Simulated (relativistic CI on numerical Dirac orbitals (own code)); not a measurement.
# Ions with 18 electrons, Db⁸⁷⁺ to Rg⁹³⁺: levels along an isoelectronic sequence

How do the lowest levels of 18-electron ions move as Z rises from 105 to 111? Each ion is run with the same configurations.

Method: Dirac-Coulomb-Breit CI, KLI orbitals optimised for each configuration, model QED (radiative potential, 1s self-energy scaled to tabulated hydrogen-like ionisation energies). Code: relativistic CI on numerical Dirac orbitals (own code) version 4.

## 1. The atom as given

```
electrons      : 18
ions           : Db⁸⁷⁺, Sg⁸⁸⁺, Bh⁸⁹⁺, Hs⁹⁰⁺, Mt⁹¹⁺, Ds⁹²⁺, Rg⁹³⁺
configurations : [Ne] 3s2 3p6; [Ne] 3s2 3p5 3d; [Ne] 3s 3p6 3d; [Ne] 3s2 3p5 4s; [Ne] 3p6 3d2; [Ne] 3p5 3d3; [Ne] 3p5 3d2 4s
```

## 2. Db⁸⁷⁺ (Z = 105)

The run's settings:

```ini
atom Db  Z=105  charge=87  electrons=18
nucleus A=268  rms_radius_fm=5.9599
hamiltonian dirac-coulomb  breit=on  qed=on  c_scale=1
orbitals kli  potential=per-configuration
slater_scale 1
correlation none
mixing on
configurations
  [Ne] 3s2 3p6
  [Ne] 3s2 3p5 3d
  [Ne] 3s 3p6 3d
  [Ne] 3s2 3p5 4s
  [Ne] 3p6 3d2
  [Ne] 3p5 3d3
  [Ne] 3p5 3d2 4s
end
```

Launch:

```
> python run_levels.py task.json out
```

The settings of every run stand in task.json; they run in order.

From the run's result record (rounded, not every field):

```text
status: converged
levels [i, E_cm, J2, conf, term, w_term, jj, w_jj, g, tau_s]:
  - [0, 0, 0, "3s2 3p6", "1S", 1, "closed", 1, "-", "-"]
  - [1, 3040752.2, 0, "3s2 3p5 3d", "3P*", 1, "3p3/2^3 3d3/2", 1, "-", "-"]
  - [2, 3200858.5, 2, "3s2 3p5 3d", "3P*", 0.5913, "3p3/2^3 3d3/2", 0.9945, 1.081, 2.792e-11]
  - [3, 3212236.4, 6, "3s2 3p5 3d", "3F*", 0.5398, "3p3/2^3 3d3/2", 0.9999, 1.038, 0.1356]
  - [4, 3275674.4, 4, "3s2 3p5 3d", "3D*", 0.5342, "3p3/2^3 3d3/2", 0.9998, 1.04, 0.0001692]
  - [5, 6298088.8, 8, "3s2 3p5 3d", "3F*", 1, "3p3/2^3 3d5/2", 1, 1.222, 3.217e-09]
  - [6, 6376771, 4, "3s2 3p5 3d", "1D*", 0.4677, "3p3/2^3 3d5/2", 0.9997, 1.183, 2.954e-09]
  - [7, 6512534.4, 6, "3s2 3p5 3d", "3D*", 0.7073, "3p3/2^3 3d5/2", 0.9999, 1.21, 2.798e-09]
  - [8, 6883093.1, 2, "3s2 3p5 3d", "1P*", 0.5944, "3p3/2^3 3d5/2", 0.9933, 1.029, 1.695e-13]
  - [9, 19550824, 4, "3s2 3p5 3d", "3F*", 0.7423, "3p1/2 3p3/2^4 3d3/2", 0.9999, 0.7343, 1.268e-11]
  - [10, 20043039, 2, "3s2 3p5 3d", "3D*", 0.4821, "3p1/2 3p3/2^4 3d3/2", 0.9987, 0.8089, 1.233e-14]
  - [11, 22719462, 2, "3s 3p6 3d", "3D", 1, "3s 3d3/2", 1, 0.4731, 7.295e-15]
  - [12, 22762675, 4, "3s2 3p5 3d", "3P*", 0.4708, "3p1/2 3p3/2^4 3d5/2", 0.9999, 1.262, 1.251e-11]
  - [13, 22816724, 4, "3s 3p6 3d", "3D", 0.6422, "3s 3d3/2", 0.9981, 1.074, 7.239e-15]
  - [14, 22822792, 6, "3s2 3p5 3d", "3F*", 0.4392, "3p1/2 3p3/2^4 3d5/2", 0.9999, 1.082, 1.248e-11]
  - [15, 25891925, 6, "3s 3p6 3d", "3D", 1, "3s 3d5/2", 1, 1.304, 7.281e-15]
  - [16, 26082334, 4, "3s 3p6 3d", "1D", 0.6421, "3s 3d5/2", 0.998, 1.035, 7.326e-15]
  - [17, 41126511, 4, "3s2 3p5 4s", "3P*", 1, "3p3/2^3 4s", 1, 1.473, 1.544e-12]
  - [18, 41180451, 2, "3s2 3p5 4s", "1P*", 0.6647, "3p3/2^3 4s", 0.9999, 1.136, 4.936e-15]
  - [19, 45657629, 4, "3p6 3d2", "3F", 0.6918, "3d3/2^2", 0.9995, 0.7612, "-"]
  - "... 20 more rows left out ..."
lines, the strongest and those to the lowest levels [upper, lower, type, S_au, A_per_s, branching]:
  - [6, 2, "M1", 1.24, 2.143e+08, 0.6328]
  - [9, 2, "M1", 0.1426, 3.362e+09, 0.04263]
  - [9, 2, "E2", 0.0001139, 2.981e+09, 0.0378]
  - [10, 0, "E1", 0.0149, 8.103e+13, 0.999]
  - [13, 3, "E1", 0.0317, 9.679e+13, 0.7006]
  - [15, 5, "E1", 0.04081, 8.886e+13, 0.647]
  - [15, 7, "E1", 0.0176, 3.709e+13, 0.27]
  - [16, 6, "E1", 0.01746, 5.413e+13, 0.3966]
  - [16, 7, "E1", 0.01412, 4.289e+13, 0.3142]
  - [18, 0, "E1", 0.004282, 2.02e+14, 0.9969]
n_levels_all: 230
total_energy [Ha]: -29352.12514
configurations [conf, odd, states, E_av_cm, breit_Ha, qed_Ha, corr_Ha]:
  - ["3s2 3p6", 0, 1, 2280.13, 51.42, 43.78, "-"]
  - ["3s2 3p5 3d", 1, 60, 1.06313e+07, 50.83, 43.62, "-"]
  - ["3s 3p6 3d", 0, 20, 2.46956e+07, 50.92, 43.05, "-"]
  - ["3s2 3p5 4s", 1, 12, 4.66485e+07, 50.77, 43.91, "-"]
  - ["3p6 3d2", 0, 45, 4.95389e+07, 50.47, 42.32, "-"]
  - ["3p5 3d3", 1, 720, 6.01275e+07, 49.91, 42.16, "-"]
  - ["3p5 3d2 4s", 1, 540, 9.60329e+07, 49.8, 42.44, "-"]
```

Run time: 0.33 s. Hardware: 1 thread of Intel Xeon Platinum 8375C at 2.90GHz (Ice Lake), shared host.

## 3. Sg⁸⁸⁺ (Z = 106)

Changes to the settings of step 2:

```diff
@@ -1,3 +1,3 @@
-atom Db  Z=105  charge=87  electrons=18
-nucleus A=268  rms_radius_fm=5.9599
+atom Sg  Z=106  charge=88  electrons=18
+nucleus A=269  rms_radius_fm=5.9666
 hamiltonian dirac-coulomb  breit=on  qed=on  c_scale=1
```

Main fields:

```text
status: converged
levels [i, E_cm, J2, conf, term, w_term, jj, w_jj, g, tau_s]:
  - [0, 0, 0, "3s2 3p6", "1S", 1, "closed", 1, "-", "-"]
  - [1, 3080090, 0, "3s2 3p5 3d", "3P*", 1, "3p3/2^3 3d3/2", 1, "-", "-"]
  - [2, 3242158.6, 2, "3s2 3p5 3d", "3P*", 0.5897, "3p3/2^3 3d3/2", 0.9948, 1.079, 2.709e-11]
  - [3, 3252712.5, 6, "3s2 3p5 3d", "3F*", 0.5396, "3p3/2^3 3d3/2", 0.9999, 1.038, 0.1331]
  - [4, 3317288.7, 4, "3s2 3p5 3d", "3D*", 0.5342, "3p3/2^3 3d3/2", 0.9998, 1.039, 0.0001647]
  - [5, 6477801.3, 8, "3s2 3p5 3d", "3F*", 1, "3p3/2^3 3d5/2", 1, 1.222, 2.822e-09]
  - [6, 6557758.5, 4, "3s2 3p5 3d", "1D*", 0.4678, "3p3/2^3 3d5/2", 0.9997, 1.183, 2.598e-09]
  - [7, 6694981.3, 6, "3s2 3p5 3d", "3D*", 0.7074, "3p3/2^3 3d5/2", 0.9999, 1.209, 2.464e-09]
  - [8, 7069818.8, 2, "3s2 3p5 3d", "1P*", 0.595, "3p3/2^3 3d5/2", 0.9937, 1.03, 1.598e-13]
  - [9, 20470102, 4, "3s2 3p5 3d", "3F*", 0.7425, "3p1/2 3p3/2^4 3d3/2", 0.9999, 0.7334, 1.083e-11]
  - [10, 20970266, 2, "3s2 3p5 3d", "3D*", 0.4828, "3p1/2 3p3/2^4 3d3/2", 0.9988, 0.8083, 1.109e-14]
  - [11, 23684282, 2, "3s 3p6 3d", "3D", 1, "3s 3d3/2", 1, 0.4726, 6.54e-15]
  - [12, 23783098, 4, "3s 3p6 3d", "3D", 0.6412, "3s 3d3/2", 0.9982, 1.073, 6.49e-15]
  - [13, 23823742, 4, "3s2 3p5 3d", "3P*", 0.4712, "3p1/2 3p3/2^4 3d5/2", 0.9999, 1.261, 1.069e-11]
  - "... 26 more rows left out ..."
n_levels_all: 230
total_energy [Ha]: -30058.299761
configurations [conf, odd, states, E_av_cm, breit_Ha, qed_Ha, corr_Ha]:
  - ["3s2 3p6", 0, 1, 2264.23, 53.29, 45.42, "-"]
  - ["3s2 3p5 3d", 1, 60, 1.10501e+07, 52.68, 45.25, "-"]
  - ["3s 3p6 3d", 0, 20, 2.57458e+07, 52.77, 44.66, "-"]
  - ["3s2 3p5 4s", 1, 12, 4.76675e+07, 52.62, 45.55, "-"]
  - ["3p6 3d2", 0, 45, 5.16415e+07, 52.29, 43.9, "-"]
  - ["3p5 3d3", 1, 720, 6.26483e+07, 51.71, 43.73, "-"]
  - ["3p5 3d2 4s", 1, 540, 9.91577e+07, 51.6, 44.02, "-"]
```

It took 0.25 s on 1 thread of Intel Xeon Platinum 8375C at 2.90GHz (Ice Lake), shared host.

## 4. Bh⁸⁹⁺ (Z = 107)

Changes to the settings of step 3:

```diff
@@ -1,3 +1,3 @@
-atom Sg  Z=106  charge=88  electrons=18
-nucleus A=269  rms_radius_fm=5.9666
+atom Bh  Z=107  charge=89  electrons=18
+nucleus A=270  rms_radius_fm=5.9733
 hamiltonian dirac-coulomb  breit=on  qed=on  c_scale=1
```

Main fields:

```text
status: converged
levels [i, E_cm, J2, conf, term, w_term, jj, w_jj, g, tau_s]:
  - [0, 0, 0, "3s2 3p6", "1S", 1, "closed", 1, "-", "-"]
  - [1, 3119603, 0, "3s2 3p5 3d", "3P*", 1, "3p3/2^3 3d3/2", 1, "-", "-"]
  - [2, 3283617.9, 2, "3s2 3p5 3d", "3P*", 0.5881, "3p3/2^3 3d3/2", 0.9951, 1.077, 2.63e-11]
  - [3, 3293339.8, 6, "3s2 3p5 3d", "3F*", 0.5394, "3p3/2^3 3d3/2", 0.9999, 1.037, 0.1307]
  - [4, 3359069.3, 4, "3s2 3p5 3d", "3D*", 0.5342, "3p3/2^3 3d3/2", 0.9998, 1.039, 0.0001602]
  - [5, 6662392.6, 8, "3s2 3p5 3d", "3F*", 1, "3p3/2^3 3d5/2", 1, 1.221, 2.478e-09]
  - [6, 6743637.4, 4, "3s2 3p5 3d", "1D*", 0.4678, "3p3/2^3 3d5/2", 0.9997, 1.182, 2.288e-09]
  - [7, 6882323.8, 6, "3s2 3p5 3d", "3D*", 0.7076, "3p3/2^3 3d5/2", 0.9999, 1.209, 2.173e-09]
  - [8, 7261456.8, 2, "3s2 3p5 3d", "1P*", 0.5957, "3p3/2^3 3d5/2", 0.9941, 1.031, 1.506e-13]
  - [9, 21434664, 4, "3s2 3p5 3d", "3F*", 0.7427, "3p1/2 3p3/2^4 3d3/2", 0.9999, 0.7326, 9.26e-12]
  - [10, 21942925, 2, "3s2 3p5 3d", "3D*", 0.4835, "3p1/2 3p3/2^4 3d3/2", 0.9989, 0.8077, 9.978e-15]
  - [11, 24692936, 2, "3s 3p6 3d", "3D", 1, "3s 3d3/2", 1, 0.472, 5.863e-15]
  - [12, 24793318, 4, "3s 3p6 3d", "3D", 0.6401, "3s 3d3/2", 0.9983, 1.072, 5.819e-15]
  - [13, 24934894, 4, "3s2 3p5 3d", "3P*", 0.4716, "3p1/2 3p3/2^4 3d5/2", 0.9999, 1.261, 9.136e-12]
  - "... 26 more rows left out ..."
n_levels_all: 230
total_energy [Ha]: -30778.862257
configurations [conf, odd, states, E_av_cm, breit_Ha, qed_Ha, corr_Ha]:
  - ["3s2 3p6", 0, 1, 2248.19, 55.23, 47.09, "-"]
  - ["3s2 3p5 3d", 1, 60, 1.1487e+07, 54.6, 46.92, "-"]
  - ["3s 3p6 3d", 0, 20, 2.68427e+07, 54.68, 46.3, "-"]
  - ["3s2 3p5 4s", 1, 12, 4.86978e+07, 54.53, 47.22, "-"]
  - ["3p6 3d2", 0, 45, 5.38376e+07, 54.18, 45.51, "-"]
  - ["3p5 3d3", 1, 720, 6.52808e+07, 53.58, 45.34, "-"]
  - ["3p5 3d2 4s", 1, 540, 1.02388e+08, 53.47, 45.64, "-"]
```

Run time: 0.26 s. Hardware: 1 thread of Intel Xeon Platinum 8375C at 2.90GHz (Ice Lake), shared host.

[end of part 1 of 2]
